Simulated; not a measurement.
# InP: stress in a strained cell

Aim: deform InP (equal xx and yy strain of +1 %) and compute stress, forces and field gradients with LAPW, PAW and all-electron datasets made for the crystal.

Computed with an electronic-structure code (DFT PBEsol, scalar-relativistic, unless a step's input says otherwise).

### 1 The system as given

The structure is cubic, space group Fm-3m (No. 225). The conventional cell has a = 5.710 Å, b = 5.710 Å, c = 5.710 Å, α = 90.00°, β = 90.00°, γ = 90.00°. In (site symmetry m-3m) is surrounded by 6 P at 2.85 Å. P (site symmetry m-3m) is surrounded by 6 In at 2.85 Å.

As a file:

```cif
data_structure
_symmetry_space_group_name_H-M 'P 1'
_symmetry_Int_Tables_number 1
_cell_length_a 4.0376
_cell_length_b 4.0376
_cell_length_c 4.0376
_cell_angle_alpha 60.000
_cell_angle_beta 60.000
_cell_angle_gamma 60.000
_cell_volume 46.54
loop_
_atom_site_label
_atom_site_type_symbol
_atom_site_fract_x
_atom_site_fract_y
_atom_site_fract_z
_atom_site_occupancy
In1 In 0.00000 0.00000 0.00000 1
P1 P 0.50000 0.50000 0.50000 1
```

Atoms are numbered in the order of the input: In1, P2.

### 2 After the deformation

Space group Fm-3m before, I4/mmm after.

### 3 LAPW, all electrons

File input.yaml:

```yaml
crystal:
  lattice:
    - [0.0, 2.88355, 2.855]
    - [2.88355, 0.0, 2.855]
    - [2.88355, 2.88355, 0.0]
  atoms:
    - { symbol: In, position: [0.0, 0.0, 0.0] }
    - { symbol: P, position: [0.5, 0.5, 0.5] }
kpoints:
  mp_grid: { grid: [11, 11, 11] }
  band_path:
    path:
      - [0.0, 0.0, 0.0]
      - [0.0, 0.5, 0.5]
      - [0.25, 0.75, 0.5]
      - [0.0, 0.5, 0.0]
      - [0.0, 0.0, 0.0]
      - [0.5, 0.5, 0.0]
      - [0.3775125, 0.6224875, 0.0]
      - [-0.3775125, 0.3775125, 0.0]
      - [0.0, 0.0, 0.0]
    npoints: 5
scf:
  occupations: { method: fermi_dirac, width: 0.03 }
hamiltonian:
  xc: pbesol
  pseudopotentials: { kind: all_electron, lapw: { basis_error: 0.00025 } }
output:
  forces: true
  stress: true
  eigenvalues: true
```

On the command line:

```
> dft run input.yaml --threads 1 --pin off --max-ram 3072MiB --backend cpu --events-out ev --progress --plain --runs-dir out
```

What it wrote, shortened:

```text
LAPW: plane waves up to 7.487 Å⁻¹, error target 2.5e-4 eV per atom; small_component_spin mean_spin; P in spheres of 1.246 Å, 13 of its electrons in bands, Dirac shells []; In in spheres of 1.609 Å, 21 of its electrons in bands, Dirac shells []
[...]
Pseudopotentials: kind: all_electron
Pseudopotential: In, LAPW, valence charge 21, Koelling and Harmon's equation, gaussian nucleus
Pseudopotential: P, LAPW, valence charge 13, Koelling and Harmon's equation, gaussian nucleus
Functional definition: PBEsol
[...]
Crystal: 2 atoms, lattice volume = 47.478 Å³
Basis set: ecut = 213.56671111921725 eV, 331 PW (Γ), exchange–correlation at level 2
Bands: 21, of which v1, the nominal top of the filled ones, is band 17 counted from 1 (16 counted from 0)
Symmetry: 16 space group operations
Space group: I4/mmm (ITA 139), of the structure as read, at distance tolerance 3.6e-5 Å
k-points: 126 of 1331
[...]
SCF iter   1: F=—  HF=-169267.011925 eV  |F-HF|=—  |Δ(HF+E_count)|=         —  Δρ=2.53e-2  dr2=6.29e-1  ethr=1.85e-3  ⟨swp⟩=2.0  Hψ=17531  notcnv=0
[...]
the basis was enlarged: its passes take 392.3 KiB over the memory plan, 1 of 1 planned eigensolver slots
[...]
SCF iter   9: F=-169266.747797 eV  HF=-169266.747797 eV  |F-HF|=1.36e-8  |Δ(HF+E_count)|=   5.77e-8  Δρ=6.26e-6  dr2=2.69e-8  ethr=8.37e-10  ⟨swp⟩=2.0  Hψ=7788  notcnv=0
[...]
NSCF: frozen V_eff on 41 k-points
SCF converged after 9 iterations
Free energy (F): -169266.747797 eV
[...]
E sigma→0 (E₀):  -169266.746430 eV
Entropy (-TS):   -0.002734 eV (-1.367 meV/atom)
Fermi energy:    9.757935 eV
[...]
--- Forces (eV/Å), atoms counted from 1 ---
  atom   1  In    -0.00000000     0.00000000    -0.00000000
  atom   2  P      0.00000000     0.00000000    -0.00000000
[...]
--- Stress (GPa, compression-positive) ---
       -9.209479       0.000000       0.000000
        0.000000      -9.209479       0.000000
        0.000000       0.000000      -8.519184
  P = ⅓ Tr σ = -8.9794 GPa (-89.794 kbar)
--- Band table (eV; the first three rows and the last of 126) ---
  k-point 0: bands = ["-157.7685", "-108.5199", "-108.5186", "-108.5186", "-105.0452", "-63.5691", "-63.5691", "-63.5667", "-4.2421", "-4.2407", "-4.2264", "-4.2264", "-4.2229", "-1.4666", "9.4243", "9.5256", "9.6147", "9.6147", "16.7653", "16.7653", "16.8340"]
[...]
```

Run time: 33 s. Hardware: 1 thread of Arm Neoverse V1, shared host; peak memory 0.5 GiB.

Result: pressure -8.98 GPa; no gap.

### 4 PAW on the default files

File input.yaml:

```yaml
crystal:
  lattice:
    - [0.0, 2.88355, 2.855]
    - [2.88355, 0.0, 2.855]
    - [2.88355, 2.88355, 0.0]
  atoms:
    - { symbol: In, position: [0.0, 0.0, 0.0] }
    - { symbol: P, position: [0.5, 0.5, 0.5] }
kpoints:
  mp_grid: { grid: [11, 11, 11] }
scf:
  occupations: { method: fermi_dirac, width: 0.03 }
hamiltonian:
  xc: pbesol
  pseudopotentials: { kind: paw }
output:
  forces: true
  stress: true
  eigenvalues: true
  efg: { contact_densities: true }
```

On the command line:

```
> dft run input.yaml --threads 1 --pin off --max-ram 3072MiB --backend cpu --events-out ev --progress --plain --runs-dir out
```

What it wrote, shortened:

```text
In: output.efg is read without spin–orbit coupling, which moves field gradients at and beside such atoms by some per cent and up to a factor of two; PAW files take it under magnetization.noncollinear and magnetization.spin_orbit
[...]
Pseudopotentials: kind: paw
Pseudopotential: In, paw, valence charge 13, recommended cutoff 420 eV (normal)
Pseudopotential: P, paw, valence charge 5, recommended cutoff 420 eV (normal)
Functional definition: PBEsol
[...]
Crystal: 2 atoms, lattice volume = 47.478 Å³
Basis set: ecut = 420 eV, 941 PW (Γ), exchange–correlation on 60×60×60 points (8 copies of the dense FFT grid, shifted against one another)
Bands: 13, of which v1, the nominal top of the filled ones, is band 9 counted from 1 (8 counted from 0)
Symmetry: 16 space group operations
Space group: I4/mmm (ITA 139), of the structure as read, at distance tolerance 3.6e-5 Å
k-points: 126 of 1331
[...]
Fermi energy:    7.526959 eV
[...]
--- Forces (eV/Å), atoms counted from 1 ---
  atom   1  In    -0.00000000     0.00000000     0.00000000
  atom   2  P      0.00000000     0.00000000     0.00000000
[...]
--- Stress (GPa, compression-positive) ---
       -9.222622       0.000000       0.000000
        0.000000      -9.222622       0.000000
        0.000000       0.000000      -8.533051
  P = ⅓ Tr σ = -8.9928 GPa (-89.928 kbar)
--- PAW observables at the nuclei: V_zz in 10²¹ V/m², potentials from the cell's mean, atoms counted from 1 ---
  atom   1  In V_zz =    -0.884585   η = 0.0000   by run symmetry: allowed
            electrostatic potential = -7936.921572 V   contact ρ = 1131370.373062 e/Å³
  atom   2  P  V_zz =    +0.089520   η = 0.0000   by run symmetry: allowed
            electrostatic potential = -1495.356301 V   contact ρ = 15969.302346 e/Å³
--- Band table (eV; the first three rows and the last of 126) ---
  k-point 0: bands = ["-6.4737", "-6.4725", "-6.4582", "-6.4582", "-6.4550", "-3.6972", "7.1939", "7.2948", "7.3839", "7.3839", "14.5340", "14.5340", "14.6027"]
[...]
```

Wall time 7.3 s (1 thread of Arm Neoverse V1, shared host); peak memory 0.4 GiB.

Result: pressure -8.99 GPa; no gap; Vzz In1 -0.88 (η = 0.00), P2 0.09 (η = 0.00) (10²¹ V/m²).

### 5 All-electron PAW on datasets made for the crystal

Changes to input.yaml since step 4:

```diff
@@ -14,3 +14,3 @@
   xc: pbesol
-  pseudopotentials: { kind: paw }
+  pseudopotentials: { kind: all_electron, datasets: crystal }
 output:
```

On the command line:

```
> dft run input.yaml --threads 1 --pin off --max-ram 3072MiB --backend cpu --events-out ev --progress --plain --runs-dir out
```

What it wrote, shortened:

```text
[...]
In: output.efg is read without spin–orbit coupling, which moves field gradients at and beside such atoms by some per cent and up to a factor of two; PAW files take it under magnetization.noncollinear and magnetization.spin_orbit
[...]
Pseudopotentials: kind: all_electron
Pseudopotential: In, paw, valence charge 13, recommended cutoff 240 eV (normal), Koelling and Harmon's equation, gaussian nucleus
Pseudopotential: P, paw, valence charge 5, recommended cutoff 240 eV (normal), Koelling and Harmon's equation, gaussian nucleus
Functional definition: PBEsol
[...]
Crystal: 2 atoms, lattice volume = 47.478 Å³
Basis set: ecut = 240 eV, 411 PW (Γ), exchange–correlation on 48×48×48 points (8 copies of the dense FFT grid, shifted against one another)
Bands: 13, of which v1, the nominal top of the filled ones, is band 9 counted from 1 (8 counted from 0)
Symmetry: 16 space group operations
[...]
--- Forces (eV/Å), atoms counted from 1 ---
  atom   1  In    -0.00000000     0.00000000     0.00000000
  atom   2  P      0.00000000     0.00000000     0.00000000
[...]
--- Stress (GPa, compression-positive) ---
       -9.208503       0.000000       0.000000
        0.000000      -9.208503       0.000000
        0.000000       0.000000      -8.518046
  P = ⅓ Tr σ = -8.9784 GPa (-89.784 kbar)
--- PAW observables at the nuclei: V_zz in 10²¹ V/m², potentials from the cell's mean, atoms counted from 1 ---
  atom   1  In V_zz =    -0.882571   η = 0.0000   by run symmetry: allowed
            electrostatic potential = -7934.973612 V   contact ρ = 1131300.461077 e/Å³
  atom   2  P  V_zz =    +0.087927   η = 0.0000   by run symmetry: allowed
            electrostatic potential = -1493.989208 V   contact ρ = 15982.142112 e/Å³
--- Band table (eV; the first three rows and the last of 126) ---
  k-point 0: bands = ["-4.2421", "-4.2406", "-4.2262", "-4.2262", "-4.2227", "-1.4666", "9.4243", "9.5256", "9.6147", "9.6147", "16.7653"]
[...]
```

Wall time 10 s (1 thread of Arm Neoverse V1, shared host); peak memory 0.46 GiB.

Read from it: pressure -8.98 GPa; no gap; Vzz In1 -0.88 (η = 0.00), P2 0.09 (η = 0.00) (10²¹ V/m²).

### 6 Side by side

Stress (GPa, compression positive):

```tsv
method	xx	yy	zz	yz	xz	xy
LAPW	-9.21	-9.21	-8.52	0.00	0.00	0.00
PAW	-9.22	-9.22	-8.53	0.00	0.00	0.00
crystal datasets	-9.21	-9.21	-8.52	0.00	0.00	0.00
```

| method | pressure (GPa) | Vzz In1 (10²¹ V/m²) | Vzz P2 (10²¹ V/m²) | SCF cycles, all passes |
| --- | --- | --- | --- | --- |
| LAPW | -8.98 | – | – | 9 |
| PAW | -8.99 | -0.88 | 0.09 | 7 |
| crystal datasets | -8.98 | -0.88 | 0.09 | 8 |

### 7 Outcome

| quantity | value |
| --- | --- |
| pressure | LAPW -8.98, PAW -8.99, crystal datasets -8.98 GPa |
| largest shear or deviatoric stress (LAPW) | 0.46 GPa |

In words: The largest part of the stress beyond the pressure is 0.46 GPa in size, in the zz component; the atoms are carried along and not relaxed. No run of the undeformed cell stands beside it, so the pressure holds what the given cell had before the change. PAW: stress within 0.01 GPa of LAPW. Crystal datasets: stress within 0.01 GPa of LAPW.
